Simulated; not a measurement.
**Cs3BiF6: one candidate structure**

Where does Cs3BiF6 go from the start given, structure listed in a database for this formula (Fm-3m, No. 225)?

Method: DFT r2SCAN, scalar-relativistic, plane waves, PAW.

## Step 1: The structure to begin with

It takes space group Fm-3m (No. 225, cubic). Conventional cell: a = 10.075 Å, b = 10.075 Å, c = 10.075 Å, α = 90.00°, β = 90.00°, γ = 90.00°. Cs (site symmetry -43m) is surrounded by 12 F at 3.57 Å. Cs (site symmetry m-3m) has 6 F at 2.79 Å in its first shell of neighbours. Bi (site symmetry m-3m) has 6 F at 2.25 Å in its first shell of neighbours. Around F (site symmetry 4mm) lie 1 Bi at 2.25 Å and 1 Cs at 2.79 Å.

Structure file:

```cif
data_structure
_symmetry_space_group_name_H-M 'P 1'
_symmetry_Int_Tables_number 1
_cell_length_a 7.1240
_cell_length_b 7.1240
_cell_length_c 7.1240
_cell_angle_alpha 60.000
_cell_angle_beta 60.000
_cell_angle_gamma 60.000
_cell_volume 255.66
loop_
_atom_site_label
_atom_site_type_symbol
_atom_site_fract_x
_atom_site_fract_y
_atom_site_fract_z
_atom_site_occupancy
Cs1 Cs 0.75000 0.75000 0.75000 1
Cs2 Cs 0.25000 0.25000 0.25000 1
Cs3 Cs 0.50000 0.50000 0.50000 1
Bi1 Bi 0.00000 0.00000 0.00000 1
F1 F 0.77649 0.22351 0.22351 1
F2 F 0.22351 0.22351 0.77649 1
F3 F 0.22351 0.77649 0.77649 1
F4 F 0.22351 0.77649 0.22351 1
F5 F 0.77649 0.22351 0.77649 1
F6 F 0.77649 0.77649 0.22351 1
```

## Step 2: Probe: one point at the start

input.yaml

```yaml
crystal:
  lattice:
    - [0.0, 5.03743445, 5.03743445]
    - [5.03743445, 0.0, 5.03743445]
    - [5.03743445, 5.03743445, 0.0]
  atoms:
    - { symbol: Cs, position: [0.75, 0.75, 0.75] }
    - { symbol: Cs, position: [0.25, 0.25, 0.25] }
    - { symbol: Cs, position: [0.5, 0.5, 0.5] }
    - { symbol: Bi, position: [0.0, 0.0, 0.0] }
    - { symbol: F, position: [0.77649286, 0.22350714, 0.22350714] }
    - { symbol: F, position: [0.22350714, 0.22350714, 0.77649286] }
    - { symbol: F, position: [0.22350714, 0.77649286, 0.77649286] }
    - { symbol: F, position: [0.22350714, 0.77649286, 0.22350714] }
    - { symbol: F, position: [0.77649286, 0.22350714, 0.77649286] }
    - { symbol: F, position: [0.77649286, 0.77649286, 0.22350714] }
basis:
  ecutwfc: 500
kpoints:
  mp_grid: { grid: [4, 4, 4] }
hamiltonian:
  xc: r2scan
scf:
  occupations: { method: gaussian, width: 0.1 }
  lower_state_search: "off"
output:
  forces: true
  stress: true
  eigenvalues: true
```

Launch:

```sh
> dft run input.yaml --threads 1 --pin off --max-ram 2560MiB --backend cpu --events-out ev --progress --plain --runs-dir out
```

What it wrote, shortened:

```text
Warning: RAYON_NUM_THREADS=1 ignored (pool sized by the plan → 1); use --threads N
[...]
Pseudopotentials: kind: paw
Pseudopotential: Cs, paw, valence charge 9, recommended cutoff 500 eV (meta_gga), Cs.paw
Pseudopotential: Bi, paw, valence charge 15, recommended cutoff 500 eV (meta_gga), Bi.paw
Pseudopotential: F, paw, valence charge 7, recommended cutoff 500 eV (meta_gga), F.paw
Functional definition: r2SCAN
[...]
Crystal: 10 atoms, lattice volume = 255.657 Å³
Basis set: ecut = 500 eV, 6423 PW (Γ), exchange–correlation on 216×216×216 points (64 copies of the dense FFT grid, shifted against one another)
Bands: 52, of which v1, the nominal top of the filled ones, is band 42 counted from 1 (41 counted from 0)
Symmetry: 48 space group operations
Space group: Fm-3m (ITA 225), of the structure as read, at distance tolerance 6.3e-5 Å
k-points: 8 of 64
[...]
SCF iter   1: F=-34337.764503 eV  HF=-34337.670654 eV  |F-HF|=9.38e-2  |Δ(HF+E_count)|=         —  Δρ=7.25e-3  dr2=1.42e-1  dr2_τ=1.78e-1  ethr=1.77e-3  ⟨swp⟩=10.0  Hψ=1902  notcnv=0
[...]
SCF iter   7: F=-34337.836928 eV  HF=-34337.836928 eV  |F-HF|=3.03e-9  |Δ(HF+E_count)|=   2.22e-7  Δρ=2.87e-6  dr2=2.75e-8  dr2_τ=1.24e-9  ethr=1.19e-10  ⟨swp⟩=11.9  Hψ=2219  notcnv=0
[...]
SCF converged after 7 iterations
Free energy (F): -34337.836928 eV
[...]
E sigma→0 (E₀):  -34337.836928 eV
Fermi energy:    5.697517 eV
[...]
--- Forces (eV/Å), atoms counted from 1 ---
  atom   1  Cs     0.00000000     0.00000000    -0.00000000
  atom   2  Cs    -0.00000000     0.00000000    -0.00000000
  atom   3  Cs     0.00000000    -0.00000000    -0.00000000
  atom   4  Bi    -0.00000000    -0.00000000     0.00000000
  atom   5  F     -0.01060958    -0.00000000     0.00000000
  atom   6  F      0.00000000    -0.00000000    -0.01060958
  atom   7  F      0.01060958     0.00000000    -0.00000000
  atom   8  F      0.00000000    -0.01060958     0.00000000
[...]
--- Stress (GPa, compression-positive) ---
        0.152469       0.000000       0.000000
        0.000000       0.152469      -0.000000
        0.000000      -0.000000       0.152469
  P = ⅓ Tr σ = 0.1525 GPa (1.525 kbar)
--- Band table (eV; the first three rows and the last of 8) ---
[...]
```

It took 32 s on 1 thread of Arm Neoverse N1, shared host; peak memory 1.2 GiB.

Read-out: pressure 0.2 GPa, largest force 0.01 eV/Å, gap on this mesh 4.99 eV.

## Step 3: Full relaxation

input.yaml, as its differences from that of step 2:

```diff
@@ -23,4 +23,3 @@
 scf:
-  occupations: { method: gaussian, width: 0.1 }
-  lower_state_search: "off"
+  occupations: { method: gaussian, width: 0.02 }
 output:
@@ -29 +28,6 @@
   eigenvalues: true
+relax:
+  adjacent_minimum: "off"
+  f_tol: 0.01
+  max_steps: 80
+  cell: { stress_tol: 0.05 }
```

Launch:

```sh
> dft run input.yaml --threads 1 --pin off --max-ram 2560MiB --backend cpu --events-out ev --progress --plain --runs-dir out
```

What it wrote:

```text
Warning: RAYON_NUM_THREADS=1 ignored (pool sized by the plan → 1); use --threads N
Engine: dft, aarch64-unknown-linux-gnu
Pseudopotentials: kind: paw
Pseudopotential: Cs, paw, valence charge 9, recommended cutoff 500 eV (meta_gga), Cs.paw
Pseudopotential: Bi, paw, valence charge 15, recommended cutoff 500 eV (meta_gga), Bi.paw
Pseudopotential: F, paw, valence charge 7, recommended cutoff 500 eV (meta_gga), F.paw
Functional definition: r2SCAN
  parameter k0 = 0.174
  parameter k1 = 0.065
  parameter a1 = 4.9479
  exchange = r2scan_x(k0 = k0, k1 = k1, a1 = a1)
  correlation = r2scan_c
Crystal: 10 atoms, lattice volume = 255.657 Å³
Basis set: ecut = 500 eV, 6423 PW (Γ), exchange–correlation on 216×216×216 points (64 copies of the dense FFT grid, shifted against one another)
Bands: 52, of which v1, the nominal top of the filled ones, is band 42 counted from 1 (41 counted from 0)
Symmetry: 48 space group operations
Space group: Fm-3m (ITA 225), of the structure as read, at distance tolerance 6.3e-5 Å
k-points: 8 of 64
Non-local potential: Cs, projectors of the file, l = 0: 3, l = 1: 2, l = 2: 2, l = 3: 2
Non-local potential: Bi, projectors of the file, l = 0: 2, l = 1: 2, l = 2: 2, l = 3: 2
Non-local potential: F, projectors of the file, l = 0: 2, l = 1: 2, l = 2: 1
PAW form: soft (Blöchl's): semilocal exchange-correlation on the pseudo side does not see the compensation charge
PAW frozen core: Cs, regenerated for the run's functional (the file was generated under x = pbe(κ = 0.804, μ = 0.2195149727645171), c = pbe(β = 0.06672455060314922))
PAW frozen core: Bi, regenerated for the run's functional (the file was generated under x = pbe(κ = 0.804, μ = 0.2195149727645171), c = pbe(β = 0.06672455060314922))
PAW frozen core: F, regenerated for the run's functional (the file was generated under x = pbe(κ = 0.804, μ = 0.2195149727645171), c = pbe(β = 0.06672455060314922))
PAW one-centre angular grid: Cs, 302 points (default); XC on 160 Gauss nodes
PAW one-centre angular grid: Bi, 590 points (default); XC on 160 Gauss nodes
PAW one-centre angular grid: F, 302 points (default); XC on 160 Gauss nodes
Initial density: superposition of atomic densities (neutral atoms: chi_scale 0, normalization atom), corrected by the library's trained network
Initial wavefunctions: pseudopotential atomic-orbital guess
Functional: x = r2scan, c = r2scan; τ floored in thin density (d = 2e-4 eV/Å³)
SCF iter   1: F=—  HF=-34337.670686 eV  |F-HF|=—  |Δ(HF+E_count)|=         —  Δρ=7.24e-3  dr2=1.42e-1  dr2_τ=1.78e-1  ethr=1.77e-3  ⟨swp⟩=8.5  Hψ=1848  notcnv=0
preconditioner: auto → Resta (q_TF=auto, 2.266 Å⁻¹)  ε∞=3.4  [insulator: Δε(μ)=5.180 eV  Ē_g=11.168 eV  σ=0.020 eV  W_gap=1.00  n_scr=58 (ndim 8)  ℏωp=17.4 eV  f_vac=0.129  D(μ)=0.00/eV (n_scr^D=0)  ε∞_Penn≈3.4]
SCF iter   2: F=—  HF=-34337.840666 eV  |F-HF|=—  |Δ(HF+E_count)|=   1.70e-1  Δρ=3.31e-3  dr2=1.43e-2  dr2_τ=3.04e-3  ethr=1.69e-4  ⟨swp⟩=3.0  Hψ=907  notcnv=0  defer=26
SCF iter   3: F=—  HF=-34337.838250 eV  |F-HF|=—  |Δ(HF+E_count)|=   2.42e-3  Δρ=1.27e-3  dr2=3.77e-3  dr2_τ=3.68e-4  ethr=1.71e-5  ⟨swp⟩=2.1  Hψ=658  notcnv=0  defer=26
SCF iter   4: F=—  HF=-34337.837004 eV  |F-HF|=—  |Δ(HF+E_count)|=   1.25e-3  Δρ=2.78e-4  dr2=1.28e-4  dr2_τ=1.78e-5  ethr=4.49e-6  ⟨swp⟩=2.5  Hψ=677  notcnv=0  defer=26
SCF iter   5: F=—  HF=-34337.837033 eV  |F-HF|=—  |Δ(HF+E_count)|=   2.89e-5  Δρ=6.02e-5  dr2=1.18e-5  dr2_τ=5.26e-7  ethr=1.52e-7  ⟨swp⟩=2.0  Hψ=702  notcnv=0  defer=26
SCF iter   6: F=—  HF=-34337.836928 eV  |F-HF|=—  |Δ(HF+E_count)|=   1.05e-4  Δρ=1.05e-5  dr2=3.55e-7  dr2_τ=1.75e-8  ethr=1.40e-8  ⟨swp⟩=2.0  Hψ=615  notcnv=0  defer=26
SCF iter   7: F=-34337.836928 eV  HF=-34337.836928 eV  |F-HF|=3.57e-9  |Δ(HF+E_count)|=   2.26e-7  Δρ=2.92e-6  dr2=2.85e-8  dr2_τ=1.35e-9  ethr=1.19e-10  ⟨swp⟩=12.8  Hψ=2458  notcnv=0
SCF 1 converged in 7 iterations: F = -34337.836928 eV  dr2 = 2.85e-8
relax step   1: F+E_penalty+E_count = -34337.83692835 eV  Δ(F+E_penalty+E_count) = +0.000e0 eV  max|allowed force component| = 1.061e-2 eV/Å  Δτ_max = 0.0000 Å  P = +0.152 GPa  Ω = 255.657 Å³  (7 SCF iters, dr2 threshold 1.00e-7 eV, accepted)
Crystal: 10 atoms, lattice volume = 257.891 Å³
Basis set: ecut = 500 eV, 6567 PW (Γ), exchange–correlation on 216×216×216 points (64 copies of the dense FFT grid, shifted against one another)
Initial density: handed on by an earlier stage of this run
Initial wavefunctions: those handed on with the density
iter 1 solved again at ethr=2.16e-6 eV; its pass at ethr=3.10e-3 eV (dr2=1.81e-3 eV) is discarded
SCF iter   1: F=—  HF=-34337.824662 eV  |F-HF|=—  |Δ(HF+E_count)|=         —  Δρ=1.07e-3  dr2=2.06e-3  dr2_τ=1.96e-2  ethr=2.16e-6  ⟨swp⟩=2.4  Hψ=1884  notcnv=0
preconditioner: auto → Resta (q_TF=auto, 2.263 Å⁻¹)  ε∞=3.5  [insulator: Δε(μ)=4.975 eV  Ē_g=10.956 eV  σ=0.020 eV  W_gap=1.00  n_scr=58 (ndim 8)  ℏωp=17.3 eV  f_vac=0.134  D(μ)=0.00/eV (n_scr^D=0)  ε∞_Penn≈3.5]
SCF iter   2: F=—  HF=-34337.836797 eV  |F-HF|=—  |Δ(HF+E_count)|=   1.21e-2  Δρ=4.86e-4  dr2=2.90e-4  dr2_τ=5.58e-5  ethr=2.16e-6  ⟨swp⟩=3.0  Hψ=891  notcnv=0
SCF iter   3: F=—  HF=-34337.836763 eV  |F-HF|=—  |Δ(HF+E_count)|=   3.40e-5  Δρ=2.15e-4  dr2=8.59e-5  dr2_τ=8.84e-6  ethr=3.46e-7  ⟨swp⟩=2.8  Hψ=760  notcnv=0
SCF iter   4: F=—  HF=-34337.836739 eV  |F-HF|=—  |Δ(HF+E_count)|=   2.41e-5  Δρ=3.90e-5  dr2=7.16e-6  dr2_τ=2.33e-7  ethr=1.02e-7  ⟨swp⟩=2.1  Hψ=600  notcnv=0
SCF iter   5: F=—  HF=-34337.836666 eV  |F-HF|=—  |Δ(HF+E_count)|=   7.29e-5  Δρ=1.38e-5  dr2=2.66e-7  dr2_τ=4.27e-8  ethr=8.53e-9  ⟨swp⟩=2.1  Hψ=649  notcnv=0
SCF iter   6: F=-34337.836666 eV  HF=-34337.836666 eV  |F-HF|=5.85e-9  |Δ(HF+E_count)|=   2.82e-7  Δρ=2.36e-6  dr2=1.38e-8  dr2_τ=9.86e-10  ethr=6.92e-11  ⟨swp⟩=7.2  Hψ=1983  notcnv=0
SCF 2 converged in 6 iterations: F = -34337.836666 eV  dr2 = 1.38e-8
relax step   2: F+E_penalty+E_count = -34337.83666601 eV  Δ(F+E_penalty+E_count) = +2.623e-4 eV  max|allowed force component| = 3.562e-2 eV/Å  Δτ_max = 0.0068 Å  P = -0.013 GPa  Ω = 257.891 Å³  energy of the carried Pulay correction = -7.040e-4 eV  (6 SCF iters, dr2 threshold 5.81e-8 eV, accepted)
Crystal: 10 atoms, lattice volume = 257.241 Å³
iter 1 solved again at ethr=3.30e-7 eV; its pass at ethr=3.10e-3 eV (dr2=2.77e-4 eV) is discarded
SCF iter   1: F=—  HF=-34337.836220 eV  |F-HF|=—  |Δ(HF+E_count)|=         —  Δρ=4.69e-4  dr2=2.96e-4  dr2_τ=4.66e-3  ethr=3.30e-7  ⟨swp⟩=2.9  Hψ=1802  notcnv=0
preconditioner: auto → Resta (q_TF=auto, 2.264 Å⁻¹)  ε∞=3.5  [insulator: Δε(μ)=4.994 eV  Ē_g=10.966 eV  σ=0.020 eV  W_gap=1.00  n_scr=58 (ndim 8)  ℏωp=17.3 eV  f_vac=0.132  D(μ)=0.00/eV (n_scr^D=0)  ε∞_Penn≈3.5]
SCF iter   2: F=—  HF=-34337.837337 eV  |F-HF|=—  |Δ(HF+E_count)|=   1.12e-3  Δρ=1.88e-4  dr2=3.07e-5  dr2_τ=8.59e-6  ethr=3.30e-7  ⟨swp⟩=2.0  Hψ=832  notcnv=0
SCF iter   3: F=—  HF=-34337.837270 eV  |F-HF|=—  |Δ(HF+E_count)|=   6.72e-5  Δρ=8.42e-5  dr2=7.84e-6  dr2_τ=1.38e-6  ethr=3.65e-8  ⟨swp⟩=2.9  Hψ=752  notcnv=0
SCF iter   4: F=—  HF=-34337.837270 eV  |F-HF|=—  |Δ(HF+E_count)|=   2.54e-7  Δρ=1.66e-5  dr2=8.21e-7  dr2_τ=4.11e-8  ethr=9.34e-9  ⟨swp⟩=2.1  Hψ=592  notcnv=0
SCF iter   5: F=-34337.837270 eV  HF=-34337.837270 eV  |F-HF|=2.73e-8  |Δ(HF+E_count)|=   4.03e-8  Δρ=5.84e-6  dr2=3.95e-8  dr2_τ=8.01e-9  ethr=9.44e-11  ⟨swp⟩=4.4  Hψ=1869  notcnv=0
SCF 3 converged in 5 iterations: F = -34337.837270 eV  dr2 = 3.95e-8
relax step   3: F+E_penalty+E_count = -34337.83726975 eV  Δ(F+E_penalty+E_count) = -6.037e-4 eV  max|allowed force component| = 9.553e-4 eV/Å  Δτ_max = 0.0035 Å  P = -0.004 GPa  Ω = 257.241 Å³  energy of the carried Pulay correction = -5.002e-4 eV  (5 SCF iters, dr2 threshold 7.93e-8 eV, accepted)
Initial wavefunctions: pseudopotential atomic-orbital guess (no wavefunctions were taken with the density)
iter 1 solved again at ethr=1.50e-7 eV; its pass at ethr=3.10e-3 eV (dr2=1.26e-4 eV) is discarded
SCF iter   1: F=—  HF=-34337.837605 eV  |F-HF|=—  |Δ(HF+E_count)|=         —  Δρ=1.08e-4  dr2=6.43e-7  dr2_τ=3.21e-7  ethr=1.50e-7  ⟨swp⟩=3.5  Hψ=3090  notcnv=0
preconditioner: auto → Resta (q_TF=auto, 2.264 Å⁻¹)  ε∞=3.5  [insulator: Δε(μ)=4.992 eV  Ē_g=10.965 eV  σ=0.020 eV  W_gap=1.00  n_scr=58 (ndim 8)  ℏωp=17.3 eV  f_vac=0.132  D(μ)=0.00/eV (n_scr^D=0)  ε∞_Penn≈3.5]
SCF iter   2: F=—  HF=-34337.837881 eV  |F-HF|=—  |Δ(HF+E_count)|=   2.75e-4  Δρ=5.45e-5  dr2=1.77e-7  dr2_τ=4.38e-6  ethr=7.65e-10  ⟨swp⟩=2.8  Hψ=821  notcnv=0
SCF iter   3: F=—  HF=-34337.837829 eV  |F-HF|=—  |Δ(HF+E_count)|=   5.15e-5  Δρ=4.88e-6  dr2=2.06e-8  dr2_τ=1.55e-8  ethr=2.10e-10  ⟨swp⟩=2.0  Hψ=742  notcnv=0
SCF iter   4: F=—  HF=-34337.837829 eV  |F-HF|=—  |Δ(HF+E_count)|=   1.63e-7  Δρ=6.05e-7  dr2=5.02e-10  dr2_τ=2.61e-10  ethr=2.45e-11  ⟨swp⟩=2.0  Hψ=736  notcnv=0
SCF iter   5: F=-34337.837829 eV  HF=-34337.837829 eV  |F-HF|=1.82e-10  |Δ(HF+E_count)|=   2.19e-9  Δρ=2.10e-7  dr2=9.50e-11  dr2_τ=2.03e-11  ethr=1.00e-12  ⟨swp⟩=7.2  Hψ=1877  notcnv=0
SCF 4 converged in 5 iterations: F = -34337.837829 eV  dr2 = 9.50e-11
relax step   4: F+E_penalty+E_count = -34337.83782911 eV  Δ(F+E_penalty+E_count) = -5.594e-4 eV  max|allowed force component| = 8.281e-4 eV/Å  Δτ_max = 0.0000 Å  P = -0.007 GPa  Ω = 257.241 Å³  stress off target by 6.55e-3 GPa  SCF on the basis re-selected at this cell (its energy is not comparable with the rows above)  (5 SCF iters)
basis re-selected at this cell: Δ(F+E_penalty+E_count) = -5.594e-4 eV, ΔP = -0.003 GPa vs the last step (what re-selecting the basis moved, of the pressure what is left beyond the Pulay correction that the steps carried, after the strain that the cell walked since its last selection, with what the two solves' SCF thresholds leave and, on support functions, any second-order correction that the steps lacked; it is no measure of the basis error at this ecutwfc). This SCF's stress stands 6.55e-3 GPa from its target on what of the cell is left free (relax.cell.stress_tol is 5.00e-2 GPa) and its largest allowed force component is 8.28e-4 eV/Å (relax.f_tol is 1.00e-2 eV/Å): within both
SCF converged after 5 iterations
Free energy (F): -34337.837829 eV
Harris-Foulkes:  -34337.837829 eV  (|F-HF|=1.82e-10)
Internal energy: -34337.837829 eV  (E = F + TS)
E sigma→0 (E₀):  -34337.837829 eV
Fermi energy:    5.635604 eV
--- Per-component energies (eV) ---
  E_band       = -594.445403
  E_kinetic    = 1976.840458
  E_local      = -7409.950055  (includes V_loc(G=0)·N_el)
  E_nonlocal   = 1090.893955
  E_hartree    = 2854.083191
  E_xc         = -1109.729629
  E_vxc        = -1276.566974  (∫ρ·V_xc dr)
  E_paw        = -27183.878879  (= ΣΔE_a)
  E_vpaw       = -768.041905  (= ΣTr[D̂ρ^β])
  E_aug_tail   = 0.005850  (compensation charges beyond the density's cutoff)
  E_vtau       = 84.206839  (kinetic-family band-sum trace: ∫τ·v_τ [+ j·A + Jᵃ·Aᵃ] dr)
  E_ewald      = -4556.939554
  E_core_change = 0.836836  (= ΣΔE_core)
  E_smearing   = -0.000000  (= −TS)
  E_closure    = 0.000000  (closes the sum)
  Σ components = -34337.837829   (vs F -34337.837829, Δ=0.00e0)
--- Forces (eV/Å), atoms counted from 1 ---
  atom   1  Cs     0.00000000    -0.00000000    -0.00000000
  atom   2  Cs    -0.00000000     0.00000000     0.00000000
  atom   3  Cs     0.00000000    -0.00000000    -0.00000000
  atom   4  Bi     0.00000000    -0.00000000     0.00000000
  atom   5  F     -0.00082806     0.00000000     0.00000000
  atom   6  F      0.00000000    -0.00000000    -0.00082806
  atom   7  F      0.00082806    -0.00000000    -0.00000000
  atom   8  F     -0.00000000    -0.00082806    -0.00000000
  atom   9  F      0.00000000     0.00082806     0.00000000
  atom  10  F     -0.00000000     0.00000000     0.00082806
  max |Σ_I F_I| component: 3.25e-19 eV/Å
--- Stress (GPa, compression-positive) ---
       -0.006550      -0.000000      -0.000000
       -0.000000      -0.006550      -0.000000
       -0.000000       0.000000      -0.006550
  P = ⅓ Tr σ = -0.0065 GPa (-0.065 kbar)
--- Band table (eV; the first three rows and the last of 8) ---
  k-point 0: bands = ["-20.0931", "-20.0931", "-19.6580", "-19.3788", "-19.3788", "-19.3788", "-18.9767", "-18.9767", "-18.9767", "-18.0915", "-18.0915", "-17.8484", "-17.8464", "-16.2211", "-5.9667", "-4.4117", "-4.4117", "-4.4117", "-4.3245", "-4.3245", "-4.3245", "-3.2003", "-3.2003", "-3.2003", "-0.4176", "-0.4176", "-0.4176", "0.1843", "0.1843", "0.1843", "0.2045", "0.2045", "0.4830", "0.4830", "0.4830", "0.5329", "0.5329", "0.5329", "0.7729", "0.7729", "0.7729", "2.7267", "8.1888", "8.7253", "8.7253", "8.7253", "9.0903", "9.0903", "10.5033", "10.5033", "10.5033", "11.5102"]
  k-point 1: bands = ["-20.0950", "-20.0950", "-19.6357", "-19.4023", "-19.3749", "-19.3749", "-18.9768", "-18.9767", "-18.9767", "-18.0940", "-18.0940", "-17.8500", "-17.8487", "-16.2164", "-6.0250", "-4.3911", "-4.3911", "-4.3754", "-4.3235", "-4.3235", "-4.2715", "-3.1389", "-3.1389", "-3.0287", "-0.8207", "-0.8207", "-0.7182", "0.1538", "0.1873", "0.1873", "0.4135", "0.4416", "0.4416", "0.4652", "0.4652", "0.5053", "0.6082", "0.6082", "0.7492", "0.7820", "0.7820", "2.9454", "8.2181", "8.7218", "8.7218", "9.1738", "9.4763", "9.4763", "10.4867", "10.4867", "10.5314", "10.9066"]
  k-point 2: bands = ["-20.0969", "-20.0969", "-19.6076", "-19.4314", "-19.3710", "-19.3710", "-18.9769", "-18.9767", "-18.9767", "-18.0966", "-18.0966", "-17.8514", "-17.8511", "-16.2117", "-6.0775", "-4.3619", "-4.3619", "-4.3311", "-4.3311", "-4.2920", "-4.2850", "-3.0683", "-3.0683", "-2.7836", "-1.0950", "-1.0950", "-1.0724", "0.1291", "0.1911", "0.1911", "0.3068", "0.4050", "0.4050", "0.4845", "0.4845", "0.5331", "0.6817", "0.6817", "0.7199", "0.8922", "0.8922", "3.1397", "8.3869", "8.7742", "8.7742", "9.7783", "10.1287", "10.1287", "10.2106", "10.2106", "10.2277", "10.6265"]
  k-point 7: bands = ["-20.1090", "-20.0955", "-19.5997", "-19.3902", "-19.3820", "-19.3820", "-18.9768", "-18.9768", "-18.9767", "-18.1256", "-18.0948", "-17.8525", "-17.8525", "-16.1981", "-6.0232", "-4.3930", "-4.3690", "-4.3313", "-4.3313", "-4.2317", "-4.2272", "-3.2110", "-3.2110", "-2.9600", "-1.0939", "-0.6384", "-0.6384", "0.1124", "0.1124", "0.2078", "0.2520", "0.4277", "0.4277", "0.4542", "0.4634", "0.5796", "0.5796", "0.6265", "0.6553", "0.7579", "0.7579", "2.8719", "8.8145", "8.8145", "9.0477", "9.7768", "9.7768", "10.0270", "10.3908", "10.4457", "10.6480", "10.6480"]
--- Relaxed structure (3 steps of the walk, 3 accepted, 1 SCFs on fresh bases) ---
  F+E_penalty+E_count = -34337.83782911 eV   max|allowed force component| = 8.281e-4 eV/Å   (the final SCF, on the basis selected at the relaxed cell)
  cell:  # Å, volume = 257.2414 Å³
    - [3.7021062426507024e-35, 5.047817063074693, 5.047817063074693]
    - [5.047817063074693, -3.662298648643705e-35, 5.047817063074693]
    - [5.047817063074693, 5.047817063074693, -3.7817214306646955e-35]
  atoms:
    - { symbol: Cs, position: [0.75, 0.75, 0.75] }
    - { symbol: Cs, position: [0.25, 0.25, 0.25] }
    - { symbol: Cs, position: [0.5, 0.5, 0.5] }
    - { symbol: Bi, position: [-6.026413074138195e-20, 2.5827484603449395e-20, 4.304580767241569e-20] }
    - { symbol: F, position: [0.7768225894994436, 0.2231774105005564, 0.2231774105005564] }
    - { symbol: F, position: [0.22317741050055642, 0.22317741050055642, 0.7768225894994436] }
    - { symbol: F, position: [0.2231774105005564, 0.7768225894994436, 0.7768225894994436] }
    - { symbol: F, position: [0.2231774105005564, 0.7768225894994436, 0.2231774105005564] }
    - { symbol: F, position: [0.7768225894994436, 0.2231774105005564, 0.7768225894994436] }
    - { symbol: F, position: [0.7768225894994436, 0.7768225894994436, 0.2231774105005564] }
```

Run time: 2 min. Hardware: 1 thread of Arm Neoverse N1, shared host; peak memory 1.2 GiB.

Relaxation path:

| step | E - E(step 1) (eV/cell) | largest force component (eV/Å) | pressure (GPa) | volume (Å³) |
| --- | --- | --- | --- | --- |
| 1 | 0.0000 | 0.0106 | 0.15 | 255.66 |
| 2 | 0.0003 | 0.0356 | -0.01 | 257.89 |
| 3 | -0.0003 | 0.0010 | 0.00 | 257.24 |
| 4 | -0.0009 | 0.0008 | -0.01 | 257.24 |

Step 1 is the start. Step 4 repeats the geometry before it on a plane-wave basis chosen anew for that cell, so its energy need not be comparable with the rows above.

Lengths and angles in the start's conventional setting:

|  | before | after | change |
| --- | --- | --- | --- |
| a (Å) | 10.075 | 10.096 | +0.2 % |
| b (Å) | 10.075 | 10.096 | +0.2 % |
| c (Å) | 10.075 | 10.096 | +0.2 % |
| volume (Å³/atom) | 25.57 | 25.72 | +0.6 % |
| shortest distance (Å) | 2.252 | 2.253 | +0.1 % |
| space group (0.01 Å) | Fm-3m | Fm-3m | same |

The run keeps the 48 symmetry operations of the start, so it could not have lowered the symmetry.

(Part 1 of 2 ends here.)
